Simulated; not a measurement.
# MnCo (Pm-3m): further runs

Runs on MnCo. Level: PBEsol. Tasks: phonons, elastic constants.

Everything below comes from runs of the program. Logs are shortened: lines on timing, memory, paths and dates and some standing lists are left out, and cuts for length are marked.

**1. Starting point**

It takes space group Pm-3m (No. 221, cubic). The conventional cell has a = 2.854 Å, b = 2.854 Å, c = 2.854 Å, α = 90.00°, β = 90.00°, γ = 90.00°. Around Co (site symmetry m-3m) lie 8 Mn at 2.47 Å. Around Mn (site symmetry m-3m) lie 8 Co at 2.47 Å.

The cell comes from a database or a generator and needn't be the stable form of this composition.

**2. Phonons, PBEsol, collinear spin, ferromagnetic start**

File input.yaml:

```yaml
crystal:
  lattice:
    - [2.8536, 0.0, 0.0]
    - [0.0, 2.8536, 0.0]
    - [0.0, 0.0, 2.8536]
  atoms:
    - { symbol: Co, position: [0.5, 0.5, 0.5], spin: 2.0 }
    - { symbol: Mn, position: [0.0, 0.0, 0.0], spin: 4.0 }
hamiltonian:
  xc: pbesol
  pseudopotentials: { kind: paw }
magnetization:
  spin_polarized: true
kpoints:
  mp_grid: { grid: [8, 8, 8] }
scf:
  occupations: { method: fermi_dirac, width: 0.05 }
phonons:
  method: dfpt
  qmesh: [2, 2, 2]
  temperatures: { t_max: 1000, t_step: 100 }
  qpath:
    path:
      - [[0.0, 0.0, 0.0], [0.0, 0.5, 0.0], [0.5, 0.5, 0.0], [0.0, 0.0, 0.0], [0.5, 0.5, 0.5], [0.0, 0.5, 0.0]]
      - [[0.5, 0.5, 0.0], [0.5, 0.5, 0.5]]
    npoints: 8
```

Potentials or basis: built-in PAW.

Run with:

```console
$ dft run input.yaml --threads 2 --pin off --max-ram 5632MiB --backend cpu --events-out ev --progress --plain --runs-dir out
```

Log:

```text
Warning: RAYON_NUM_THREADS=2 ignored (pool sized by the plan → 2); use --threads N
Engine: dft, aarch64-unknown-linux-gnu
Pseudopotentials: kind: paw
Pseudopotential: Co, paw, valence charge 17, recommended cutoff 420 eV (normal), Co.paw
Pseudopotential: Mn, paw, valence charge 15, recommended cutoff 420 eV (normal), Mn.paw
Functional definition: PBEsol
  exchange = pbesol_x
  correlation = pbesol_c
Crystal: 2 atoms, lattice volume = 23.237 Å³
Basis set: ecut = 420 eV, 461 PW (Γ), exchange–correlation on 40×40×40 points (8 copies of the dense FFT grid, shifted against one another)
Bands: 23, of which v1, the nominal top of the filled ones, is band 16 counted from 1 (15 counted from 0)
Symmetry: 48 space group operations
Space group: Pm-3m (ITA 221), of the structure as read, at distance tolerance 2.9e-5 Å
Magnetic group: BNS 221.92 (UNI 1594), of the structure as read, at distance tolerance 2.9e-5 Å
k-points: 35 of 512
Non-local potential: Co, projectors of the file, l = 0: 3, l = 1: 2, l = 2: 3, l = 3: 1
Non-local potential: Mn, projectors of the file, l = 0: 3, l = 1: 2, l = 2: 3, l = 3: 1
PAW form: soft (Blöchl's): semilocal exchange-correlation on the pseudo side does not see the compensation charge
PAW frozen core: Co, regenerated for the run's functional, and the local potential with it (the file was generated under x = pbe(κ = 0.804, μ = 0.2195149727645171), c = pbe(β = 0.06672455060314922))
PAW frozen core: Mn, regenerated for the run's functional, and the local potential with it (the file was generated under x = pbe(κ = 0.804, μ = 0.2195149727645171), c = pbe(β = 0.06672455060314922))
PAW one-centre angular grid: Co, 590 points (default); XC on 64 Gauss nodes
PAW one-centre angular grid: Mn, 590 points (default); XC on 64 Gauss nodes
Initial density: superposition of atomic densities (chi_scale 0.1, normalization cell)
Starting moments: Σ|m| = 6 μB on 2 of 2 sites
Initial wavefunctions: pseudopotential atomic-orbital guess
Functional: x = pbesol(κ = 0.804, μ = 0.12345679012345678), c = pbesol(β = 0.046)
SCF 1 converged in 12 iterations: F = -8961.656842 eV  dr2 = 1.08e-9
a single point of the input's cell can leave the moments in the input for a lower state (scf.lower_state_search): this run first made a single point of its cell. This run's own SCFs start from the density of the state that the single point found, with the moments in the input. The single point stayed on the moments in the input.
Initial density: read from a saved state, or passed on in memory by an earlier SCF of this step, an earlier step, the calling program or the single point that the run made first
Stability of the state it starts from, as read at its close in the collinear treatment: not read negative (Ritz values of 1 − χ₀K, real part plus size of imaginary part, from 0.70 to 1.1, by its mixing steps under the symmetry group of the SCF that read it); its run was given moments
Starting moments: Σ|m| = 6 μB on 2 of 2 sites; this step starts from the density that it was given
iter 1 solved again at ethr=3.76e-9 eV; its pass at ethr=3.10e-3 eV (dr2=1.20e-6 eV) is discarded
SCF iter   1: F=—  HF=-8961.656842 eV  |F-HF|=—  |Δ(HF+E_count)|=         —  Δρ=6.42e-7 (↑6.42e-7 ↓1.50e-7)  dr2=7.19e-11  dr2_m=2.66e-11  M=4.018 μB ∫|m|=4.161 μB  β_m=0.65  ethr=3.76e-9  ⟨swp⟩=4.0  Hψ=11746  notcnv=0
preconditioner: auto → none  [metal: Δε(μ)=0.013 eV  Ē_g=8.703 eV  σ=0.050 eV  W_gap=0.07  n_scr=0 (ndim 8)  ℏωp=30.8 eV  f_vac=0.000  D(μ)=2.23/eV (n_scr^D=26)]
SCF iter   2: F=—  HF=-8961.656842 eV  |F-HF|=—  |Δ(HF+E_count)|=  1.11e-10  Δρ=3.84e-7 (↑3.84e-7 ↓2.40e-7)  dr2=1.08e-11  dr2_m=1.53e-11  M=4.018 μB ∫|m|=4.161 μB  β_m=0.56  ethr=1.00e-12  ⟨swp⟩=2.5  Hψ=2947  notcnv=0
SCF iter   3: F=—  HF=-8961.656842 eV  |F-HF|=—  |Δ(HF+E_count)|=  6.73e-11  Δρ=3.15e-7 (↑3.15e-7 ↓2.31e-7)  dr2=3.27e-11  dr2_m=5.46e-12  M=4.018 μB ∫|m|=4.161 μB  β_m=0.62  ethr=1.00e-12  ⟨swp⟩=1.0  Hψ=1610  notcnv=0
SCF iter   4: F=—  HF=-8961.656842 eV  |F-HF|=—  |Δ(HF+E_count)|=  8.73e-11  Δρ=6.81e-8 (↑6.81e-8 ↓3.83e-8)  dr2=1.21e-12  dr2_m=2.52e-13  M=4.018 μB ∫|m|=4.161 μB  β_m=0.61  ethr=1.00e-12  ⟨swp⟩=2.0  Hψ=1959  notcnv=0
SCF iter   5: F=—  HF=-8961.656842 eV  |F-HF|=—  |Δ(HF+E_count)|=  5.46e-12  Δρ=5.43e-8 (↑5.43e-8 ↓3.29e-8)  dr2=4.13e-13  dr2_m=2.61e-13  M=4.018 μB ∫|m|=4.161 μB  β_m=0.68  ethr=1.00e-12  ⟨swp⟩=1.0  Hψ=1610  notcnv=0
SCF iter   6: F=—  HF=-8961.656842 eV  |F-HF|=—  |Δ(HF+E_count)|=    0.00e0  Δρ=1.62e-7 (↑1.02e-7 ↓1.62e-7)  dr2=1.00e-11  dr2_m=6.26e-13  M=4.018 μB ∫|m|=4.161 μB  β_m=0.66  ethr=1.00e-12  ⟨swp⟩=3.0  Hψ=5642  notcnv=0
SCF iter   7: F=-8961.656842 eV  HF=-8961.656842 eV  |F-HF|=1.82e-12  |Δ(HF+E_count)|=    0.00e0  Δρ=7.95e-8 (↑3.99e-8 ↓7.95e-8)  dr2=2.10e-12  dr2_m=1.97e-13  M=4.018 μB ∫|m|=4.161 μB  ethr=1.00e-12  ⟨swp⟩=3.0  Hψ=5668  notcnv=0
SCF 2 converged in 7 iterations: F = -8961.656842 eV  dr2 = 2.10e-12
iter 1 solved again at ethr=3.46e-9 eV; its pass at ethr=3.10e-3 eV (dr2=1.11e-6 eV) is discarded
SCF iter   1: F=—  HF=-8961.656842 eV  |F-HF|=—  |Δ(HF+E_count)|=         —  Δρ=6.85e-7 (↑1.32e-7 ↓6.85e-7)  dr2=1.33e-10  dr2_m=2.01e-11  M=4.018 μB ∫|m|=4.161 μB  β_m=0.30  ethr=3.46e-9  ⟨swp⟩=4.0  Hψ=11833  notcnv=0
preconditioner: auto → none  [metal: Δε(μ)=0.013 eV  Ē_g=8.703 eV  σ=0.050 eV  W_gap=0.07  n_scr=6 (ndim 8)  ℏωp=30.8 eV  f_vac=0.000  D(μ)=2.23/eV (n_scr^D=26)]
SCF iter   2: F=—  HF=-8961.656842 eV  |F-HF|=—  |Δ(HF+E_count)|=   1.29e-8  Δρ=2.58e-6 (↑1.50e-6 ↓2.58e-6)  dr2=3.39e-9  dr2_m=6.32e-11  M=4.018 μB ∫|m|=4.161 μB  β_m=0.30  ethr=1.00e-12  ⟨swp⟩=2.4  Hψ=2897  notcnv=0
SCF iter   3: F=—  HF=-8961.656842 eV  |F-HF|=—  |Δ(HF+E_count)|=  1.82e-10  Δρ=3.05e-7 (↑1.39e-7 ↓3.05e-7)  dr2=3.35e-11  dr2_m=2.45e-12  M=4.018 μB ∫|m|=4.161 μB  β_m=0.28  ethr=1.00e-12  ⟨swp⟩=1.6  Hψ=1776  notcnv=0
SCF iter   4: F=—  HF=-8961.656842 eV  |F-HF|=—  |Δ(HF+E_count)|=  3.64e-12  Δρ=2.08e-7 (↑6.40e-8 ↓2.08e-7)  dr2=1.57e-11  dr2_m=1.24e-12  M=4.018 μB ∫|m|=4.161 μB  β_m=0.31  ethr=1.00e-12  ⟨swp⟩=1.0  Hψ=1610  notcnv=0
SCF iter   5: F=-8961.656842 eV  HF=-8961.656842 eV  |F-HF|=0.00e0  |Δ(HF+E_count)|=  1.82e-12  Δρ=1.31e-7 (↑3.40e-8 ↓1.31e-7)  dr2=5.36e-12  dr2_m=6.33e-13  M=4.018 μB ∫|m|=4.161 μB  ethr=1.00e-12  ⟨swp⟩=1.8  Hψ=2175  notcnv=0
SCF 3 converged in 5 iterations: F = -8961.656842 eV  dr2 = 5.36e-12
phonons: the bands overlap, so this run is a metal and interpolates without the dipole-dipole term. If the crystal is really an insulator or semiconductor, its LO-TO splitting is missing
NSCF: frozen V_eff on 35 k-points
WARN: eigensolver did not converge in 3 slots of this pass, the one above among them; of largest residual over every band (σ=↑ k=13): 1 band(s) unlocked (lowest unlocked band 22, counted from 0; max residual 4.06e-4 eV among the unlocked bands, 4.06e-4 eV over every band); of lowest unlocked band (σ=↑ k=13): band 22
NSCF: frozen V_eff on 75 k-points
DFPT response loops at q = (0, 0, 0) (fractional): preconditioner auto → Kerker (q_TF=auto, 2.878 Å⁻¹) (partly filled bands, converged f_vac=0.000); β = 1.00, the filter's whole step (`scf.mixing.beta` (0.30) is not read by the response loops under this deck's `scf.mixing.preconditioner`; to damp them name `kerker` or `kerker_dos`, under which they read `scf.mixing.beta`, and type it under 1.00, their step now; both keys bind the ground state too); Broyden in place of MSR1
NSCF: frozen V_eff on 250 k-points
DFPT response loops at q = (0, 0, -0.5) (fractional): mixed as the last ones told, above
NSCF: frozen V_eff on 250 k-points
DFPT response loops at q = (0, -0.5, -0.5) (fractional): mixed as the last ones told, above
NSCF: frozen V_eff on 150 k-points
DFPT response loops at q = (-0.5, -0.5, -0.5) (fractional): mixed as the last ones told, above
SCF converged after 7 iterations
Magnetization: 4.0176 μB (18.0088 up, 13.9912 down)
Absolute magnetization: 4.1611 μB (∫|ρ↑−ρ↓|, with the PAW one-centre terms)
Spin contamination: 0.0840 ħ² per cell (⟨S²⟩ above its minimum at these occupations)
Per-site moments (μB) at R_I (Å): [(1.2557409331964184, 1.0194071630487007), (2.743393387342861, 1.0194071630487007)]
Free energy (F): -8961.656842 eV
Harris-Foulkes:  -8961.656842 eV  (|F-HF|=1.82e-12)
Internal energy: -8961.639204 eV  (E = F + TS)
E sigma→0 (E₀):  -8961.648023 eV
Entropy (-TS):   -0.017639 eV (-8.819 meV/atom)
Fermi energy:    17.831661 eV
--- Per-component energies (eV) ---
  E_band       = -446.039881
  E_kinetic    = 758.411247
  E_local      = -4599.250139  (includes V_loc(G=0)·N_el)
  E_nonlocal   = 699.088598
  E_hartree    = 1914.927693
  E_xc         = -270.916897
  E_vxc        = -349.988785  (∫ρ·V_xc dr)
  E_paw        = -2752.788643  (= ΣΔE_a)
  E_vpaw       = -784.156311  (= ΣTr[D̂ρ^β])
  E_aug_tail   = 0.000025  (compensation charges beyond the density's cutoff)
  E_ewald      = -4711.469156
  E_core_change = 0.358070  (= ΣΔE_core)
  E_smearing   = -0.017639  (= −TS)
  E_closure    = -0.000000  (closes the sum)
  Σ components = -8961.656842   (vs F -8961.656842, Δ=0.00e0)
--- Band table (eV; the first three rows and the last of 70) ---
  k-point 0 ↑: bands = ["-77.5300", "-62.2945", "-40.9141", "-40.9141", "-40.9141", "-31.1042", "-31.1042", "-31.1042", "9.1943", "13.0231", "13.0231", "15.6092", "15.6092", "15.6092", "16.8065", "16.8065", "18.0687", "18.0687", "18.0687", "27.2154", "27.2154", "27.2154", "33.0937"]
  k-point 1 ↑: bands = ["-77.5295", "-62.2933", "-40.9194", "-40.9134", "-40.9134", "-31.1192", "-31.1034", "-31.1034", "9.5128", "13.1561", "13.1604", "15.6066", "15.6066", "15.6957", "16.6617", "16.8635", "17.7960", "17.7960", "17.9739", "25.3896", "27.8220", "27.8220", "33.1683"]
  k-point 2 ↑: bands = ["-77.5285", "-62.2904", "-40.9324", "-40.9119", "-40.9119", "-31.1552", "-31.1016", "-31.1016", "10.4216", "13.4538", "13.5550", "15.6284", "15.6284", "15.9419", "16.2474", "17.0178", "17.1807", "17.1807", "17.7073", "22.3795", "29.4268", "29.4268", "33.4070"]
  k-point 34 ↓: bands = ["-75.9767", "-59.1841", "-39.4420", "-39.4420", "-39.4420", "-28.1730", "-28.1730", "-28.1730", "15.5045", "15.5045", "15.5045", "16.1770", "16.1770", "16.1770", "18.5789", "18.5789", "20.6174", "20.6174", "26.8069", "26.8069", "26.8069", "27.3819", "27.4857"]
--- Phonons (Γ-DFPT): 2 representative perturbations + reference (Σ response iterations 6) ---
  ASR residual: 1.022e-4 → 0.000e0 eV/Å²; symmetrization residual: 1.986e-6 eV/Å²
  ASR residual per site (eV/Å²): 1.02e-4 4.32e-5
  Γ frequencies (cm⁻¹): 0.00 0.00 0.00 243.57 243.57 243.57
--- Phonons (arbitrary-q DFPT): 4 irreducible q on the 2×2×2 mesh ---
  q = [0.0000, 0.0000, 0.0000] (star 1, of the zone-centre solve; hermiticity 6.40e-7, symmetrization 4.68e-12): 0.00 0.00 0.00 243.57 243.57 243.57
  q = [0.0000, 0.0000, -0.5000] (star 3, 4 solved perturbations in 400 linear systems a pass and spin channel, the states on 125 of 512 k-point pairs; hermiticity 8.37e-14, symmetrization 1.27e-12): 182.02 182.02 184.96 191.30 191.30 294.18
  q = [0.0000, -0.5000, -0.5000] (star 3, 4 solved perturbations in 400 linear systems a pass and spin channel, the states on 125 of 512 k-point pairs; hermiticity 5.94e-7, symmetrization 3.42e-13): 171.84 171.84 194.87 216.62 287.14 287.14
  q = [-0.5000, -0.5000, -0.5000] (star 1, 2 solved perturbations on 75 of 512 k-point pairs; hermiticity 3.31e-13, symmetrization 9.11e-13): 225.10 225.10 225.10 232.96 232.96 232.96
  sum rule: each row above includes the acoustic sum rule's correction from the zone centre's row sums; it moved no ω² by more than (0.69 cm⁻¹)²
  mesh force constants: q→R imaginary residual 1.69e-17; ASR residual 1.022e-4 → 0.000e0 eV/Å²; symmetrization residual 7.105e-15 eV/Å²
  interpolated dispersion: 50 rows × 6 modes
  density of states and harmonic sums: on the 22×22×22 q-mesh, interpolated from the force constants of a 2×2×2 supercell (no non-analytic term)
  largest difference from the sums on the solved wave vectors: F 6.69e-2 eV, S 9.92e-5 and C_V 3.23e-5 eV/K
  zero-point energy: 0.077551 eV/cell   skipped modes (ω ≤ 0): 3   left out of the sums: 4.70e-5 of the cell's modes: C_V's classical limit lies that fraction below 3 k_B per atom; for a crystal, a wire or a layer, F and S can be off by more, and a phonons.interpolated_qmesh denser along its periods is the remedy for the sampling
```

Run time: 48 s. Hardware: 2 threads of Arm Neoverse V2, shared host; peak memory 0.72 GiB.

What came out:

```
Free energy              : -8961.6568 eV
Band gap on the k mesh   : none (metal or under the smearing width)
Net moment               : 4.02 μB per cell
Absolute moment          : 4.16 μB per cell
Site moments             : Co +1.26; Mn +2.74 μB
Highest phonon frequency : 294 cm⁻¹
```

Phonon frequencies in cm⁻¹ (negative: imaginary):
```csv
q point,frequencies
"(0.000, 0.000, 0.000)",0 0 0 244 244 244
"(0.000, 0.000, -0.500)",182 182 185 191 191 294
"(0.000, -0.500, -0.500)",172 172 195 217 287 287
"(-0.500, -0.500, -0.500)",225 225 225 233 233 233
```

Caveat: the q mesh is small, so phonon branches between its points and thermal values are rough; the PAW data sets come from PBE, with cores solved anew for the run's functional, which leaves a small shift of forces and pressure; some levels weren't fully converged.

**3. Elastic constants, PBEsol, collinear spin, ferromagnetic start**

File input.yaml:

```yaml
crystal:
  lattice:
    - [2.8536, 0.0, 0.0]
    - [0.0, 2.8536, 0.0]
    - [0.0, 0.0, 2.8536]
  atoms:
    - { symbol: Co, position: [0.5, 0.5, 0.5], spin: 2.0 }
    - { symbol: Mn, position: [0.0, 0.0, 0.0], spin: 4.0 }
hamiltonian:
  xc: pbesol
  pseudopotentials: { kind: paw }
magnetization:
  spin_polarized: true
kpoints:
  mp_grid: { grid: [8, 8, 8] }
scf:
  occupations: { method: fermi_dirac, width: 0.05 }
output:
  forces: true
  stress: true
elastic:
  mode: relaxed_ion
  stencil: two_point
```

Potentials or basis: built-in PAW.

Run with:

```console
$ dft run input.yaml --threads 2 --pin off --max-ram 5632MiB --backend cpu --events-out ev --progress --plain --runs-dir out
```

Log:

```text
Warning: RAYON_NUM_THREADS=2 ignored (pool sized by the plan → 2); use --threads N
Engine: dft, aarch64-unknown-linux-gnu
Pseudopotentials: kind: paw
Pseudopotential: Co, paw, valence charge 17, recommended cutoff 420 eV (normal), Co.paw
Pseudopotential: Mn, paw, valence charge 15, recommended cutoff 420 eV (normal), Mn.paw
Functional definition: PBEsol
  exchange = pbesol_x
  correlation = pbesol_c
Crystal: 2 atoms, lattice volume = 23.237 Å³
Basis set: ecut = 420 eV, 461 PW (Γ), exchange–correlation on 40×40×40 points (8 copies of the dense FFT grid, shifted against one another)
Bands: 23, of which v1, the nominal top of the filled ones, is band 16 counted from 1 (15 counted from 0)
Symmetry: 48 space group operations
Space group: Pm-3m (ITA 221), of the structure as read, at distance tolerance 2.9e-5 Å
[... 145 lines left out ...]
  strains applied: 11, 23; error gains: componentwise 1.00 (the most a stress slope's error grows in a printed constant), spectral 1.73 (1 for all six strains in a standard setting)
  C = ∂σ_k/∂η_j (tension-positive GPa; Voigt order 11 22 33 23 13 12):
       282.863    134.483    134.483     -0.000     -0.000     -0.000
       134.483    282.863    134.483     -0.000     -0.000     -0.000
       134.483    134.483    282.863     -0.000     -0.000     -0.000
        -0.000     -0.000     -0.000    116.555      0.000      0.000
         0.000      0.000     -0.000      0.000    116.555      0.000
         0.000     -0.000      0.000      0.000      0.000    116.555
  reference stress σ⁰ (GPa):      9.131      9.131      9.131     -0.000     -0.000     -0.000
  C* (energy form; C + prestress term) asymmetry max|C*_kj − C*_jk| = 8.527e-14 GPa — a small one proves nothing (zero by symmetry where the batch's group is 432, −43m or m−3m); a large one is finite-difference/SCF noise where every solve meets its electron count
  moduli (Voigt/Reuss/Hill, GPa): K = 183.94/183.94/183.94   G = 99.61/94.88/97.25   E = 248.03   ν = 0.275
  mechanically stable: yes (min eigenvalue of sym C = 116.56 GPa)
  strain η (Voigt 11):  stress-route row diagonal C_11 = 282.86 GPa, energy-path curvature d²(F+E_count+ΔE)/dδ²/Ω₀ = 283.33 GPa
         δ    σ_11 (GPa)             F (eV)   n_scf  n_hpsi   n_pw
    -2.000e-3       8.5607       -8961.6594023      14   82094    468   relax 0 steps, max|allowed force component| 6.51e-30 eV/Å
     2.000e-3       9.6921       -8961.6541014      13   74992    468   relax 0 steps, max|allowed force component| 1.32e-29 eV/Å
  strain η (Voigt 23):  stress-route row diagonal C_44 = 116.56 GPa, energy-path curvature d²(F+E_count+ΔE)/dδ²/Ω₀ = 112.70 GPa
         δ    σ_23 (GPa)             F (eV)   n_scf  n_hpsi   n_pw
    -2.000e-3      -0.2331       -8961.6568024      12  104243    468   relax 0 steps, max|allowed force component| 2.92e-28 eV/Å
     2.000e-3       0.2331       -8961.6568024      11   89591    468   relax 0 steps, max|allowed force component| 5.79e-28 eV/Å
```

elastic_members.tsv:

```text
# convention: tension-positive GPa; Voigt order 11 22 33 23 13 12; engineering shear strains; stresses and constants hold the Pulay correction, whose part of sigma0, of c and of each member's stress the lines and columns named pulay_correction_..._gpa give (of c_energy it is that of c and, on the columns of strains 1 to 3, that of sigma0; of a layer's constants it is that of c in the plane, times a tenth of its plane spacing in ang); where a line pulay_correction_withheld stands none holds it
[... 10 lines left out ...]
3	2.0000000000e-3	9.1292708980e0	9.1303268895e0	9.1303268895e0	2.3311070549e-1	1.1117333679e-15	-5.5586668393e-16	-8.9616568024e3	-8.9616479842e3	11	89591	468	0	5.7902390443e-28	0.0000000000e0	-1.1880433289e-1	-1.1949393100e-1	-1.1949393100e-1	-2.9313737542e-4	-1.6963704954e-19	-2.7141927926e-19	1.5254574962e-5	0.0000000000e0
```

Run time: 13 s. Hardware: 2 threads of Arm Neoverse V2, shared host; peak memory 0.41 GiB.

What came out:

| Quantity | Value |
| --- | --- |
| Free energy | -8961.6568 eV |
| Pressure | -9.1 GPa |
| Band gap on the k mesh | none (metal or under the smearing width) |
| Net moment | 4.02 μB per cell |
| Absolute moment | 4.16 μB per cell |
| Site moments | Co +1.26; Mn +2.74 μB |
| Elastic constants C11, C12, C44 | 283, 134, 117 GPa |
| Voigt bulk modulus | 184 GPa |

Elastic tensor in Voigt notation (GPa, in the Cartesian axes of the cell as first typed):
```
283 134 134   0   0   0
134 283 134   0   0   0
134 134 283   0   0   0
  0   0   0 117   0   0
  0   0   0   0 117   0
  0   0   0   0   0 117
```

Caveat: the cell is more than 3 GPa from zero pressure, which shifts response properties; elastic constants of metals need much finer meshes, so these are rough; the PAW data sets come from PBE, with cores solved anew for the run's functional, which leaves a small shift of forces and pressure.
